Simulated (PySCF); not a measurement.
# From one method to the next for LiAt, part 4 of 4

PySCF 2.14.0; each run moves one setting of the base script, with the edits that it forces.

## (6) Pw6b95

Variant 4 changes functional: pw91 → pw6b95.

input.py

```python
from pyscf import gto, dft
from pyscf.geomopt.geometric_solver import optimize

mol = gto.M(
    atom='Li 0 0 0; At 0 0 2.52',
    basis='def2-svpd',
    ecp={'At': 'def2-svpd'},
    charge=0,
    spin=0,
    verbose=4,
)
mf = dft.RKS(mol, xc='pw6b95')
mf.kernel()
g = mf.nuc_grad_method()
g.grid_response = True
mol_eq = optimize(g.as_scanner(), maxsteps=30)
print('optimised geometry (angstrom)')
print(mol_eq.tostring('raw'))
print('orbital energies (hartree):', mf.mo_energy[..., max(0, mol.nelec[1]-3):mol.nelec[0]+3].round(4))
```

Command:

```bash
> OMP_NUM_THREADS=1 python input.py
```

The log of the run:

```text
[... 36 set-up lines left out, the same as in an earlier log ...]
XC functionals = pw6b95
    Y. Zhao and D. G. Truhlar.,  J. Phys. Chem. A 109, 5656 (2005)
[... 12 set-up lines left out, the same as in an earlier log ...]
init E= -237.686538929017
  HOMO = -1.14913334142542  LUMO = -0.486010709698837  gap/eV = 18.04449
cycle= 1 E= -269.014864528557  delta_E= -31.3  |g|= 2.22  |ddm|= 12.7
  HOMO = -0.0261432940161193  LUMO = -0.0098476882285583  gap/eV = 0.44343
cycle= 2 E= -266.091004770528  delta_E= 2.92  |g|=  2.7  |ddm|= 8.38
  HOMO = -0.46083443623822  LUMO = -0.0966806653876766  gap/eV = 9.90913
cycle= 3 E= -270.066629355  delta_E= -3.98  |g|= 0.533  |ddm|= 4.54
  HOMO = -0.210452481784028  LUMO = -0.0743363455510957  gap/eV = 3.70391
cycle= 4 E= -270.194292890722  delta_E= -0.128  |g|= 0.249  |ddm|= 1.66

WARN: HOMO -0.211436723389159 == LUMO -0.211436723389145

cycle= 5 E= -269.318118228445  delta_E= 0.876  |g|= 0.493  |ddm|= 36.5
  HOMO = -0.26124634277444  LUMO = -0.176132644390887  gap/eV = 2.31606
cycle= 6 E= -270.217653141109  delta_E= -0.9  |g|= 0.0784  |ddm|= 36.5
  HOMO = -0.236040753510141  LUMO = -0.0612957943482462  gap/eV = 4.75505
cycle= 7 E= -270.220294651477  delta_E= -0.00264  |g|= 0.0354  |ddm|= 0.148
  HOMO = -0.222529470580759  LUMO = -0.0699077801904684  gap/eV = 4.15305
cycle= 8 E= -270.221032134865  delta_E= -0.000737  |g|= 0.00307  |ddm|= 0.0949
  HOMO = -0.221708542738411  LUMO = -0.0688659667248004  gap/eV = 4.15906
cycle= 9 E= -270.221039894941  delta_E= -7.76e-06  |g|= 0.000484  |ddm|= 0.0105
  HOMO = -0.221703499381867  LUMO = -0.0659909456368792  gap/eV = 4.23715
cycle= 10 E= -270.221039966921  delta_E= -7.2e-08  |g|= 0.000198  |ddm|= 0.00252
  HOMO = -0.221726774196562  LUMO = -0.0667462227496811  gap/eV = 4.21724
cycle= 11 E= -270.221039983965  delta_E= -1.7e-08  |g|= 2.02e-05  |ddm|= 0.000645
  HOMO = -0.221726115855638  LUMO = -0.0668470805477375  gap/eV = 4.21447
cycle= 12 E= -270.221039984144  delta_E= -1.79e-10  |g|= 2.26e-06  |ddm|= 7.73e-05
  HOMO = -0.22172606109032  LUMO = -0.0668314806348738  gap/eV = 4.21490
Extra cycle  E= -270.221039984144  delta_E=    0  |g|= 2.38e-06  |ddm|= 1.93e-05
converged SCF energy = -270.221039984144
Create scanner for <class 'pyscf.grad.rks.Gradients'>
Create scanner for <class 'pyscf.dft.rks.RKS'>
input.py

Current date and time:

#|     Arguments passed to driver run_optimizer():      |#
logIni                    <dir>
maxiter                   30
----------------------------------------------------------
Custom engine selected.
Bonds will be generated from interatomic distances less than 1.20 times sum of covalent radii
6 internal coordinates being used (instead of 6 Cartesians)
Internal coordinate system (atoms numbered from 1):
Distance 1-2
Translation-X 1-2
Translation-Y 1-2
Translation-Z 1-2
Rotation-A 1-2
Rotation-B 1-2
Rotation-C 1-2
> ===== Optimization Info: ====
> Job type: Energy minimization
> Maximum number of optimization cycles: 30
> Initial / maximum trust radius (Angstrom): 0.100 / 0.300
> Convergence Criteria:
> Will converge when all 5 criteria are reached:
>  |Delta-E| < 1.00e-06
>  RMS-Grad  < 3.00e-04
>  Max-Grad  < 4.50e-04
>  RMS-Disp  < 1.20e-03
>  Max-Disp  < 1.80e-03
> === End Optimization Info ===

Geometry optimization cycle 1
Cartesian coordinates (Angstrom)
 Atom        New coordinates             dX        dY        dZ
  Li   0.000000   0.000000   0.000000    0.000000  0.000000  0.000000
  At   0.000000   0.000000   2.520000    0.000000  0.000000  0.000000

WARN: Mole.unit (angstrom) is changed to Bohr

New geometry
   1 Li     0.000000000000   0.000000000000   0.000000000000 AA    0.000000000000   0.000000000000   0.000000000000 Bohr
   2 At     0.000000000000   0.000000000000   2.520000000000 AA    0.000000000000   0.000000000000   4.762109833904 Bohr

******** <class 'pyscf.scf.hf.RKS_Scanner'> ********
method = RKS_Scanner
initial guess = minao
damping factor = 0
level_shift factor = 0
DIIS = <class 'pyscf.scf.diis.CDIIS'>
diis_start_cycle = 1
diis_space = 8
diis_damp = 0
SCF conv_tol = 1e-09
SCF conv_tol_grad = None
SCF max_cycles = 50
direct_scf = True
direct_scf_tol = 1e-13
XC library pyscf.dft.libxc version 7.0.0
    S. Lehtola, C. Steigemann, M. J.T. Oliveira, and M. A.L. Marques.,  SoftwareX 7, 1–5 (2018)
XC functionals = pw6b95
    Y. Zhao and D. G. Truhlar.,  J. Phys. Chem. A 109, 5656 (2005)
radial grids:
    Treutler-Ahlrichs [JCP 102, 346 (1995); DOI:10.1063/1.469408] (M4) radial grids

becke partition: Becke, JCP 88, 2547 (1988); DOI:10.1063/1.454033
pruning grids: <function nwchem_prune>
grids dens level: 3
symmetrized grids: False
atomic radii adjust function: <function treutler_atomic_radii_adjust>
small_rho_cutoff = 0
Set gradient conv threshold to 3.16228e-05
tot grids = 37736
init E= -270.221039984144
  HOMO = -0.221726014555364  LUMO = -0.0668498244331275  gap/eV = 4.21440
cycle= 1 E= -270.221039984144  delta_E= 5.12e-13  |g|= 2.67e-06  |ddm|= 1.79e-05
  HOMO = -0.221726072729224  LUMO = -0.0668286768477984  gap/eV = 4.21497
Extra cycle  E= -270.221039984143  delta_E= 7.96e-13  |g|= 2.96e-06  |ddm|= 2.03e-05
converged SCF energy = -270.221039984143

******** <class 'pyscf.grad.rhf.Gradients_Scanner'> for <class 'pyscf.scf.hf.RKS_Scanner'> ********
unit = Eh/Bohr
grid_response = True
--------------- RKS_Scanner gradients ---------------
         x                y                z
0 Li     0.0000000004    -0.0000000004    -0.0039570363
1 At    -0.0000000004     0.0000000004     0.0039570363
----------------------------------------------
cycle 1: E = -270.221039984  dE = -270.221  norm(grad) = 0.00559609
Step    0 : Gradient = 3.957e-03/3.957e-03 (rms/max) Energy = -270.2210399841
Hessian Eigenvalues: 5.00000e-02 5.00000e-02 5.00000e-02 ... 5.00000e-02 5.00000e-02 5.09765e-02

Geometry optimization cycle 2
Cartesian coordinates (Angstrom)
 Atom        New coordinates             dX        dY        dZ
  Li  -0.000000   0.000000   0.020539   -0.000000  0.000000  0.020539
  At   0.000000  -0.000000   2.499461    0.000000 -0.000000 -0.020539
New geometry
   1 Li    -0.000000009763   0.000000009850   0.020538620605 AA   -0.000000018449   0.000000018614   0.038812367920 Bohr
   2 At     0.000000009763  -0.000000009850   2.499461379395 AA    0.000000018449  -0.000000018614   4.723297465984 Bohr

******** <class 'pyscf.scf.hf.RKS_Scanner'> ********
method = RKS_Scanner
initial guess = minao
damping factor = 0
level_shift factor = 0
DIIS = <class 'pyscf.scf.diis.CDIIS'>
diis_start_cycle = 1
diis_space = 8
diis_damp = 0
SCF conv_tol = 1e-09
SCF conv_tol_grad = None
SCF max_cycles = 50
direct_scf = True
direct_scf_tol = 1e-13
XC library pyscf.dft.libxc version 7.0.0
    S. Lehtola, C. Steigemann, M. J.T. Oliveira, and M. A.L. Marques.,  SoftwareX 7, 1–5 (2018)
XC functionals = pw6b95
    Y. Zhao and D. G. Truhlar.,  J. Phys. Chem. A 109, 5656 (2005)
radial grids:
    Treutler-Ahlrichs [JCP 102, 346 (1995); DOI:10.1063/1.469408] (M4) radial grids

becke partition: Becke, JCP 88, 2547 (1988); DOI:10.1063/1.454033
pruning grids: <function nwchem_prune>
grids dens level: 3
symmetrized grids: False
atomic radii adjust function: <function treutler_atomic_radii_adjust>
small_rho_cutoff = 0
Set gradient conv threshold to 3.16228e-05
tot grids = 37736
init E= -270.223496508621
  HOMO = -0.222179468675789  LUMO = -0.0615983339674466  gap/eV = 4.36964
cycle= 1 E= -270.221196334154  delta_E= 0.0023  |g|= 0.0016  |ddm|= 0.0289
  HOMO = -0.223311181692975  LUMO = -0.0679592623194907  gap/eV = 4.22734
cycle= 2 E= -270.221197402282  delta_E= -1.07e-06  |g|= 0.000992  |ddm|= 0.00951
  HOMO = -0.223239078987198  LUMO = -0.0660003371393367  gap/eV = 4.27868
cycle= 3 E= -270.221197786261  delta_E= -3.84e-07  |g|= 0.000203  |ddm|= 0.00202
  HOMO = -0.223170042254242  LUMO = -0.0665232584151223  gap/eV = 4.26258
cycle= 4 E= -270.221197806583  delta_E= -2.03e-08  |g|= 8.38e-05  |ddm|= 0.00067
  HOMO = -0.223192931388225  LUMO = -0.0665066195615482  gap/eV = 4.26365
cycle= 5 E= -270.221197809253  delta_E= -2.67e-09  |g|= 1.88e-05  |ddm|= 0.000204
  HOMO = -0.223191199549571  LUMO = -0.0664953598340885  gap/eV = 4.26391
cycle= 6 E= -270.221197809162  delta_E= 9.17e-11  |g|= 2.73e-05  |ddm|= 0.000108
  HOMO = -0.223191480490261  LUMO = -0.0664977474193833  gap/eV = 4.26385
Extra cycle  E= -270.221197805729  delta_E= 3.43e-09  |g|= 0.000109  |ddm|= 0.00037
converged SCF energy = -270.221197805729

******** <class 'pyscf.grad.rhf.Gradients_Scanner'> for <class 'pyscf.scf.hf.RKS_Scanner'> ********
unit = Eh/Bohr
grid_response = True
--------------- RKS_Scanner gradients ---------------
         x                y                z
0 Li    -0.0000003538     0.0000003570    -0.0000062746
1 At     0.0000003538    -0.0000003570     0.0000062746
----------------------------------------------
cycle 2: E = -270.221197806  dE = -0.000157822  norm(grad) = 8.90198e-06
Step    1 : Displace = 2.054e-02/2.054e-02 (rms/max) Trust = 1.000e-01 (=) Grad = 6.295e-06/6.295e-06 (rms/max) E (change) = -270.2211978057 (-1.578e-04) Quality = 1.028
Hessian Eigenvalues: 4.99998e-02 5.00000e-02 5.00000e-02 ... 5.00000e-02 5.00000e-02 5.08959e-02

Geometry optimization cycle 3
Cartesian coordinates (Angstrom)
 Atom        New coordinates             dX        dY        dZ
  Li   0.000008  -0.000008   0.020571    0.000008 -0.000008  0.000033
  At  -0.000008   0.000008   2.499429   -0.000008  0.000008 -0.000033
New geometry
   1 Li     0.000008004661  -0.000008076512   0.020571241250 AA    0.000015126617  -0.000015262395   0.038874012004 Bohr
   2 At    -0.000008004661   0.000008076512   2.499428758750 AA   -0.000015126617   0.000015262395   4.723235821900 Bohr

******** <class 'pyscf.scf.hf.RKS_Scanner'> ********
method = RKS_Scanner
initial guess = minao
damping factor = 0
level_shift factor = 0
DIIS = <class 'pyscf.scf.diis.CDIIS'>
diis_start_cycle = 1
diis_space = 8
diis_damp = 0
SCF conv_tol = 1e-09
SCF conv_tol_grad = None
SCF max_cycles = 50
direct_scf = True
direct_scf_tol = 1e-13
XC library pyscf.dft.libxc version 7.0.0
    S. Lehtola, C. Steigemann, M. J.T. Oliveira, and M. A.L. Marques.,  SoftwareX 7, 1–5 (2018)
XC functionals = pw6b95
    Y. Zhao and D. G. Truhlar.,  J. Phys. Chem. A 109, 5656 (2005)
radial grids:
    Treutler-Ahlrichs [JCP 102, 346 (1995); DOI:10.1063/1.469408] (M4) radial grids

becke partition: Becke, JCP 88, 2547 (1988); DOI:10.1063/1.454033
pruning grids: <function nwchem_prune>
grids dens level: 3
symmetrized grids: False
atomic radii adjust function: <function treutler_atomic_radii_adjust>
small_rho_cutoff = 0
Set gradient conv threshold to 3.16228e-05
tot grids = 37736
init E= -270.221201533993
  HOMO = -0.223192176059065  LUMO = -0.0664755236113477  gap/eV = 4.26448
cycle= 1 E= -270.221197754344  delta_E= 3.78e-06  |g|= 0.000403  |ddm|= 0.00148
  HOMO = -0.223194002232153  LUMO = -0.0664254892242084  gap/eV = 4.26589
cycle= 2 E= -270.221197315099  delta_E= 4.39e-07  |g|= 0.000716  |ddm|= 0.00544
  HOMO = -0.223194008696977  LUMO = -0.0661577360960273  gap/eV = 4.27317
cycle= 3 E= -270.221197776976  delta_E= -4.62e-07  |g|= 0.000309  |ddm|= 0.00348
  HOMO = -0.22319368690283  LUMO = -0.0664055918629955  gap/eV = 4.26642
cycle= 4 E= -270.221197804328  delta_E= -2.74e-08  |g|= 0.000134  |ddm|= 0.000512
  HOMO = -0.2231938836633  LUMO = -0.0664382310918832  gap/eV = 4.26554
cycle= 5 E= -270.22119780823  delta_E= -3.9e-09  |g|= 7.79e-05  |ddm|= 0.000153
  HOMO = -0.223193762902469  LUMO = -0.0664610487021911  gap/eV = 4.26491
cycle= 6 E= -270.221197809361  delta_E= -1.13e-09  |g|= 5.09e-05  |ddm|= 7.5e-05
  HOMO = -0.223193830257225  LUMO = -0.0664934413421703  gap/eV = 4.26403
cycle= 7 E= -270.221197810173  delta_E= -8.12e-10  |g|= 7.23e-06  |ddm|= 0.000117
  HOMO = -0.223193781525735  LUMO = -0.0665004858178202  gap/eV = 4.26384
Extra cycle  E= -270.221197809931  delta_E= 2.43e-10  |g|= 2.92e-05  |ddm|= 9.64e-05
converged SCF energy = -270.221197809931

******** <class 'pyscf.grad.rhf.Gradients_Scanner'> for <class 'pyscf.scf.hf.RKS_Scanner'> ********
unit = Eh/Bohr
grid_response = True
--------------- RKS_Scanner gradients ---------------
         x                y                z
0 Li     0.0000000864    -0.0000000869     0.0000004484
1 At    -0.0000000864     0.0000000869    -0.0000004484
----------------------------------------------
cycle 3: E = -270.22119781  dE = -4.20141e-09  norm(grad) = 6.57408e-07
Step    2 : Displace = 3.262e-05/3.262e-05 (rms/max) Trust = 1.414e-01 (+) Grad = 4.649e-07/4.649e-07 (rms/max) E (change) = -270.2211978099 (-4.201e-09) Quality = 10.567
Hessian Eigenvalues: 4.99998e-02 5.00000e-02 5.00000e-02 ... 5.00000e-02 5.00000e-02 5.08959e-02
Converged! =D

    #| If this code has benefited your research, please support us by citing: |#
    #| Wang, L.-P.; Song, C.C. (2016) "Geometry optimization made simple with |#
    #| translation and rotation coordinates", J. Chem, Phys. 144, 214108.     |#
    #|                                     |#
optimised geometry (angstrom)
Li          0.00000800       -0.00000808        0.02057124
At         -0.00000800        0.00000808        2.49942876
orbital energies (hartree): [-0.2524 -0.2217 -0.2217 -0.0668 -0.0072 -0.0072]
```

Wall time 11 s (1 thread of Arm Neoverse V1, shared host).

This run: at the starting geometry E(SCF) = -270.221040 Eh, 12 cycles, optimised bond 2.479 Å in 3 steps; the optimisation lowers the energy by 0.004 eV.

Relaxation path:

| step | energy from step 1 (hartree) |
| --- | --- |
| 1 | 0.000000 |
| 2 | -0.000158 |
| 3 | -0.000158 |

The bond:

| bond | before (Å) | after (Å) | change (Å) |
| --- | --- | --- | --- |
| Li1–At2 | 2.520 | 2.479 | -0.041 |

## (7) All runs together

What follows sums up all 4 parts.

| run | E(SCF) (hartree) | from base (eV) | cycles | gap (eV) | SCF dipole (D) | after the SCF |
| --- | --- | --- | --- | --- | --- | --- |
| base | -270.173854 | 0 | 10 | 2.75 | n/a | bond 2.488 Å, -0.003 eV |
| bhandhlyp | -269.969665 | not comparable | 10 | 5.47 | n/a | bond 2.476 Å, -0.005 eV |
| ROKS | -270.173854 | 0.0000 | 10 | n/a | n/a | bond 2.488 Å, -0.003 eV |
| MP2 (RHF) | -268.874938 | not comparable | 10 | 7.74 | 7.79 | MP2 correlation -3.323 eV, core frozen |
| pw6b95 | -270.221040 | not comparable | 12 | 4.22 | n/a | bond 2.479 Å, -0.004 eV |

SCF columns refer to the geometry typed in the script.

Wall time on 1 thread of Arm Neoverse V1, shared host, start-up included: base 7.4 s; bhandhlyp 7.3 s; ROKS 9.9 s; MP2 (RHF) 0.99 s; pw6b95 11 s.

What this shows: The SCF energy stays the same, to the digits that matter, with ROKS. The gap between the frontier levels is 2.7 eV with pw91 (0 % exact exchange) and 5.5 eV with bhandhlyp (50 %): exact exchange opens it. Total energies of different functionals can't be compared with each other; differences within one functional can.
